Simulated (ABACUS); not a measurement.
TiO, 2 atoms in the cell. The typed cell holds 2 atoms: a = 3.031 Å, b = 3.031 Å, c = 3.238 Å, α = 90.00°, β = 90.00°, γ = 120.00°.  The cell isn't the ideal one: atoms moved at random, drawn with an rms of 0.05 Å.

```yaml
Program: ABACUS 3.10.1
Task: single point
Functional: PBE
Potentials_or_basis: PseudoDojo NC SR 0.4.1 PBE standard
Cutoff: 1143 eV
Density_cutoff: 4572 eV
Basis: plane waves
k_mesh: 10 × 10 × 8
Occupations: fermi-dirac, width 0.05 eV
Spin: no spin polarisation
Radial_cutoff_of_the_potentials_pseudo_rcut: 10 bohr
SCF_threshold_on_the_density: 1e-08
Max_SCF_steps: 100
Eigensolver: dav
Mixing: broyden
Mixing_share: 0.7
Symmetry_key: 1
```

Potentials or basis: PseudoDojo NC SR 0.4.1 PBE standard, plane waves.

The run is started by

```console
$ OMP_NUM_THREADS=1 mpirun -np 4 abacus > log
```

Hardware: 4 MPI ranks on Intel(R) Xeon(R) 6975P-C (Granite Rapids) (shared host).

Question: How long does it take, and how much memory?

Answer: Run time: 33 s on 4 MPI ranks on Intel(R) Xeon(R) 6975P-C (Granite Rapids), on a shared host, peak memory 0.48 GiB a rank. Counts: scf iterations 9, k points 404, bands 13, ranks 4.
